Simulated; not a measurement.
# Ga2AsP: debugging inputs

The task, for Ga2AsP: alter the input in ways that users do by mistake, and trace each outcome to its cause.

Method: DFT r2SCAN, scalar-relativistic, plane waves, PAW for the base; runs at other levels say so in their headings and inputs.

1 further run of the same task is left out (set aside as unsound or not needed). Runs told in other sessions of the task aren't counted.

## 1. The starting structure

The structure is trigonal, space group R3m (No. 160). The conventional cell has a = 3.930 Å, b = 3.930 Å, c = 19.252 Å, α = 90.00°, β = 90.00°, γ = 120.00°. Around Ga (site symmetry 3m) lie 3 P at 2.39 Å and 1 As at 2.45 Å. Ga (site symmetry 3m) has 1 P at 2.36 Å and 3 As at 2.42 Å in its first shell of neighbours. P (site symmetry 3m) has 4 Ga at 2.36 to 2.39 Å in its first shell of neighbours. As (site symmetry 3m) is surrounded by 4 Ga at 2.42 to 2.45 Å.

Structure file:

```cif
data_structure
_symmetry_space_group_name_H-M 'R3m:H'
_symmetry_Int_Tables_number 160
_cell_length_a 3.9302
_cell_length_b 3.9302
_cell_length_c 19.2518
_cell_angle_alpha 90.000
_cell_angle_beta 90.000
_cell_angle_gamma 120.000
_cell_volume 257.53
loop_
_atom_site_label
_atom_site_type_symbol
_atom_site_symmetry_multiplicity
_atom_site_Wyckoff_symbol
_atom_site_fract_x
_atom_site_fract_y
_atom_site_fract_z
_atom_site_occupancy
Ga1 Ga 3 a 0.00000 0.00000 0.00244 1
Ga2 Ga 3 a 0.33333 0.66667 0.16418 1
P1 P 3 a 0.33333 0.66667 0.04165 1
As1 As 3 a 0.66667 0.33333 0.20840 1
```

The structure comes from the Materials Project (structure only); it is used as listed.

## 2. The base run, which the others are set against

Contents of input.yaml:

```yaml
crystal:
  lattice:
    - [1.965109438, 1.134556463, 6.4172648725]
    - [-1.965109438, 1.134556463, 6.4172648725]
    - [0.0, -2.2691129261, 6.4172648725]
  atoms:
    - { symbol: Ga, position: [0.9975557, 0.9975557, 0.9975557] }
    - { symbol: Ga, position: [0.50249104, 0.50249104, 0.50249104] }
    - { symbol: P, position: [0.62501978, 0.62501978, 0.62501978] }
    - { symbol: As, position: [0.12493347, 0.12493347, 0.12493347] }
basis:
  ecutwfc: 500
kpoints:
  mp_grid: { grid: [12, 12, 12] }
hamiltonian:
  xc: r2scan
scf:
  occupations: { method: gaussian, width: 0.02 }
output:
  forces: true
  stress: true
  eigenvalues: true
  populations: true
  write_density: true
  write_potential: true
  elf: true
  volumetric_format: npy
```

Its results, from an earlier run: -3301.5509 eV/atom at zero smearing, pressure 0.02 GPa, largest force 0.017 eV/Å, gap on the mesh 1.46 eV, in 7 SCF cycles and 2.2 min.

The trials below also drop the population analysis, and some take a cap on SCF cycles, a coarser mesh or a wider smearing so that they end quickly.

## 3. Trial 1: the input is changed

input.yaml: that of step 2 with these lines changed.

```diff
@@ -11,3 +11,3 @@
 basis:
-  ecutwfc: 500
+  ecutwfc: 110
 kpoints:
@@ -18,2 +18,3 @@
   occupations: { method: gaussian, width: 0.02 }
+  max_iter: 53
 output:
@@ -22,6 +23 @@
   eigenvalues: true
-  populations: true
-  write_density: true
-  write_potential: true
-  elf: true
-  volumetric_format: npy
```

Command:

```console
> dft run input.yaml --threads 1 --pin off --max-ram 2560MiB --backend cpu --events-out ev --progress --plain --runs-dir out
```

Output:

```text
Warning: basis.ecutwfc = 110 eV is below the records' recommended 500 eV, and the density's cutoff is lower with it unless basis.ecutrho_ratio is high enough to keep the records' density cutoff: compare with a run at a higher cutoff
Warning: RAYON_NUM_THREADS=1 ignored (pool sized by the plan → 1); use --threads N
basis.fft_grid_basis auto: the FFT boxes are laid along the combinations [[1, 0, -1], [0, 1, -1], [0, 0, 1]] of the cell's own vectors, 3.930, 3.930 and 6.807 Å long. The dense box has 15×15×24 points. Along the cell's own vectors, as sized, it would have 24×24×24, 2.56 times as many. Of the 6 symmetry operations that the crystal satisfies within crystal.symmetry.tolerance (time reversal apart; of a slab, those that keep its plane) the dense box along the cell's own vectors carries 6, and the one as laid loses 4 of those. basis.fft_grid_basis: typed keeps the cell's own vectors: state it where this run's energies or levels are differenced outside the engine with another run's, or held beside a run that keeps those vectors.
Engine: dft, x86_64-unknown-linux-gnu
Pseudopotentials: kind: paw
Pseudopotential: Ga, paw, valence charge 13, recommended cutoff 500 eV (meta_gga), Ga.paw
Pseudopotential: P, paw, valence charge 5, recommended cutoff 500 eV (meta_gga), P.paw
Pseudopotential: As, paw, valence charge 15, recommended cutoff 500 eV (meta_gga), As.paw
Functional definition: r2SCAN
  parameter k0 = 0.174
  parameter k1 = 0.065
  parameter a1 = 4.9479
  exchange = r2scan_x(k0 = k0, k1 = k1, a1 = a1)
  correlation = r2scan_c
Crystal: 4 atoms, lattice volume = 85.845 Å³
Basis set: ecut = 110 eV, 221 PW (Γ), FFT grids on a1−a3, a2−a3, a3, exchange–correlation on 60×60×96 points (64 copies of the dense FFT grid, shifted against one another)
Bands: 28, of which v1, the nominal top of the filled ones, is band 23 counted from 1 (22 counted from 0)
Symmetry: 6 space group operations
Space group: R3m (ITA 160), of the structure as read, at distance tolerance 4.4e-5 Å
k-points: 189 of 1728 (time reversal used)
Non-local potential: Ga, projectors of the file, l = 0: 2, l = 1: 2, l = 2: 3, l = 3: 1
Non-local potential: P, projectors of the file, l = 0: 2, l = 1: 2, l = 2: 2
Non-local potential: As, projectors of the file, l = 0: 2, l = 1: 2, l = 2: 3, l = 3: 1
PAW form: soft (Blöchl's): semilocal exchange-correlation on the pseudo side does not see the compensation charge
PAW frozen core: Ga, regenerated for the run's functional (the file was generated under x = pbe(κ = 0.804, μ = 0.2195149727645171), c = pbe(β = 0.06672455060314922))
PAW frozen core: P, regenerated for the run's functional (the file was generated under x = pbe(κ = 0.804, μ = 0.2195149727645171), c = pbe(β = 0.06672455060314922))
PAW frozen core: As, regenerated for the run's functional (the file was generated under x = pbe(κ = 0.804, μ = 0.2195149727645171), c = pbe(β = 0.06672455060314922))
PAW one-centre angular grid: Ga, 590 points (default); XC on 160 Gauss nodes
PAW one-centre angular grid: P, 302 points (default); XC on 160 Gauss nodes
PAW one-centre angular grid: As, 590 points (default); XC on 160 Gauss nodes
Initial density: superposition of atomic densities (neutral atoms: chi_scale 0, normalization atom), corrected by the library's trained network
Initial wavefunctions: pseudopotential atomic-orbital guess
Functional: x = r2scan, c = r2scan; τ floored in thin density (d = 2e-4 eV/Å³)
SCF iter   1: F=—  HF=-12992.948227 eV  |F-HF|=—  |Δ(HF+E_count)|=         —  Δρ=5.15e-1  dr2=1.13e2  dr2_τ=1.47e0  ethr=1.77e-3  ⟨swp⟩=5.0  Hψ=18620  notcnv=0
preconditioner: auto → Resta (q_TF=auto, 2.459 Å⁻¹)  ε∞=5.1  [insulator: Δε(μ)=0.900 eV  Ē_g=11.826 eV  σ=0.020 eV  W_gap=1.00  n_scr=22 (ndim 8)  ℏωp=24.0 eV  f_vac=0.217  D(μ)=0.00/eV (n_scr^D=0)  ε∞_Penn≈5.1  vacuum switching on, ρ_ref=1.0e-2 e/Å³]
SCF iter   2: F=—  HF=-12881.496575 eV  |F-HF|=—  |Δ(HF+E_count)|=    1.11e2  Δρ=1.97e-1  dr2=1.42e1  dr2_τ=2.56e-1  ethr=1.77e-3  ⟨swp⟩=4.0  Hψ=17836  notcnv=0  defer=189
SCF iter   3: F=—  HF=-12863.827737 eV  |F-HF|=—  |Δ(HF+E_count)|=    1.77e1  Δρ=4.06e-2  dr2=7.51e-1  dr2_τ=1.80e-2  ethr=1.77e-3  ⟨swp⟩=3.9  Hψ=14193  notcnv=0
automatic band count: iteration 3 solves 27 bands in place of 28: the levels show a gap, and the empty bands left out lie too high to hold charge; the band table lists the bands solved (type scf.n_extra_bands for more)
SCF iter   4: F=—  HF=-12863.504871 eV  |F-HF|=—  |Δ(HF+E_count)|=   3.23e-1  Δρ=7.52e-3  dr2=3.57e-2  dr2_τ=2.63e-3  ethr=1.63e-3  ⟨swp⟩=2.0  Hψ=10734  notcnv=0
SCF iter   5: F=—  HF=-12863.491334 eV  |F-HF|=—  |Δ(HF+E_count)|=   1.35e-2  Δρ=2.69e-3  dr2=5.41e-3  dr2_τ=1.02e-4  ethr=7.77e-5  ⟨swp⟩=2.5  Hψ=8741  notcnv=0  defer=6
SCF iter   6: F=—  HF=-12863.489951 eV  |F-HF|=—  |Δ(HF+E_count)|=   1.38e-3  Δρ=8.11e-4  dr2=9.60e-4  dr2_τ=3.91e-5  ethr=1.18e-5  ⟨swp⟩=2.5  Hψ=7422  notcnv=0
SCF iter   7: F=—  HF=-12863.489621 eV  |F-HF|=—  |Δ(HF+E_count)|=   3.29e-4  Δρ=2.53e-4  dr2=6.02e-5  dr2_τ=1.46e-6  ethr=2.09e-6  ⟨swp⟩=2.0  Hψ=6641  notcnv=0
SCF iter   8: F=—  HF=-12863.489598 eV  |F-HF|=—  |Δ(HF+E_count)|=   2.39e-5  Δρ=9.77e-5  dr2=3.84e-6  dr2_τ=1.08e-7  ethr=1.31e-7  ⟨swp⟩=3.0  Hψ=8639  notcnv=0
SCF iter   9: F=—  HF=-12863.489596 eV  |F-HF|=—  |Δ(HF+E_count)|=   1.23e-6  Δρ=2.93e-5  dr2=4.33e-7  dr2_τ=5.87e-9  ethr=8.35e-9  ⟨swp⟩=2.1  Hψ=6391  notcnv=0  defer=1
SCF iter  10: F=-12863.489596 eV  HF=-12863.489596 eV  |F-HF|=3.11e-9  |Δ(HF+E_count)|=   1.54e-7  Δρ=2.81e-6  dr2=6.71e-9  dr2_τ=1.85e-10  ethr=2.17e-10  ⟨swp⟩=6.1  Hψ=19569  notcnv=0
SCF 1 converged in 10 iterations: F = -12863.489596 eV  dr2 = 6.71e-9
SCF converged after 10 iterations
Free energy (F): -12863.489596 eV
Harris-Foulkes:  -12863.489596 eV  (|F-HF|=3.11e-9)
Internal energy: -12863.489578 eV  (E = F + TS)
E sigma→0 (E₀):  -12863.489587 eV
Entropy (-TS):   -0.000018 eV (-0.004 meV/atom)
Fermi energy:    5.895209 eV
--- Per-component energies (eV) ---
  E_band       = -921.530067
  E_kinetic    = 700.987204
  E_local      = -5831.048113  (includes V_loc(G=0)·N_el)
  E_nonlocal   = 367.923803
  E_hartree    = 2623.255790
  E_xc         = -326.083295
  E_vxc        = -366.913837  (∫ρ·V_xc dr)
  E_paw        = -6515.454933  (= ΣΔE_a)
  E_vpaw       = -1053.268674  (= ΣTr[D̂ρ^β])
  E_aug_tail   = -6.041927  (compensation charges beyond the density's cutoff)
  E_vtau       = 20.320333  (kinetic-family band-sum trace: ∫τ·v_τ [+ j·A + Jᵃ·Aᵃ] dr)
  E_ewald      = -3874.173718
  E_core_change = -2.854390  (= ΣΔE_core)
  E_smearing   = -0.000018  (= −TS)
  E_closure    = -0.000000  (closes the sum)
  Σ components = -12863.489596   (vs F -12863.489596, Δ=0.00e0)
--- Forces (eV/Å), atoms counted from 1 ---
  atom   1  Ga     0.00000000     0.00000000    -7.09867307
  atom   2  Ga     0.00000000    -0.00000000     7.91443551
  atom   3  P      0.00000000    -0.00000000     0.09962383
  atom   4  As     0.00000000     0.00000000    -0.91507371
  max |Σ_I F_I| component: 3.13e-4 eV/Å
--- Stress (GPa, compression-positive) ---
      -18.974635       0.000000       0.000000
        0.000000     -18.974635      -0.000000
        0.000000      -0.000000     -11.311573
  P = ⅓ Tr σ = -16.4203 GPa (-164.203 kbar)
--- Band table (eV; the first three rows and the last of 189) ---
  k-point 0: bands = ["-45.0192", "-45.0192", "-44.8911", "-44.2708", "-44.2708", "-23.6629", "-23.6629", "-23.4822", "-23.3554", "-23.3554", "-22.9919", "-22.6913", "-22.6913", "-21.3073", "-21.3073", "-7.7845", "-5.0939", "-1.6808", "4.3160", "4.7053", "4.7053", "5.8319", "5.8964", "5.8964", "6.6651", "9.7644", "9.7644"]
  k-point 1: bands = ["-45.6926", "-45.4157", "-44.9691", "-44.8988", "-44.5642", "-25.2569", "-24.7176", "-23.7743", "-23.5128", "-23.4935", "-23.1598", "-22.9371", "-22.7940", "-22.6346", "-22.1730", "-7.7248", "-5.0564", "-1.6972", "3.6729", "4.1306", "4.5974", "5.6979", "5.7049", "6.3258", "7.2413", "9.7371", "10.0255"]
  k-point 2: bands = ["-46.4944", "-45.6075", "-45.1738", "-45.1545", "-44.9049", "-26.4273", "-25.8008", "-25.5072", "-24.9996", "-24.6331", "-23.4310", "-23.3980", "-23.0671", "-22.0414", "-21.7583", "-7.5485", "-4.8908", "-1.7591", "2.5967", "3.2021", "4.3965", "5.2586", "5.2754", "7.0135", "7.9772", "9.6785", "10.6489"]
  k-point 188: bands = ["-46.4009", "-46.4009", "-44.1991", "-44.1991", "-44.0141", "-25.7637", "-25.7637", "-25.5115", "-25.5115", "-23.7512", "-23.0821", "-23.0821", "-22.6525", "-22.6525", "-21.2627", "-7.6286", "-5.6410", "-0.0477", "1.8374", "5.0863", "5.0863", "5.2352", "5.2352", "6.3577", "6.9893", "10.4972", "10.4972"]
```

Run time: 15 s. Hardware: 1 thread of AMD EPYC 7R43 (Zen 3), shared host; peak memory 0.44 GiB.

What went wrong: The run finishes without an error. The fault is a cutoff far under the potentials' need. The plane waves can't represent the pseudo-wavefunctions. It gives an energy at zero smearing 85.68 eV per atom above the sound run's, a pressure of -16.4 GPa against 0.0, a largest force of 7.91 eV/Å against 0.02 and no gap against 1.46 eV. The cure is the recommended cutoff.

(Part 1 of 2 ends here.)
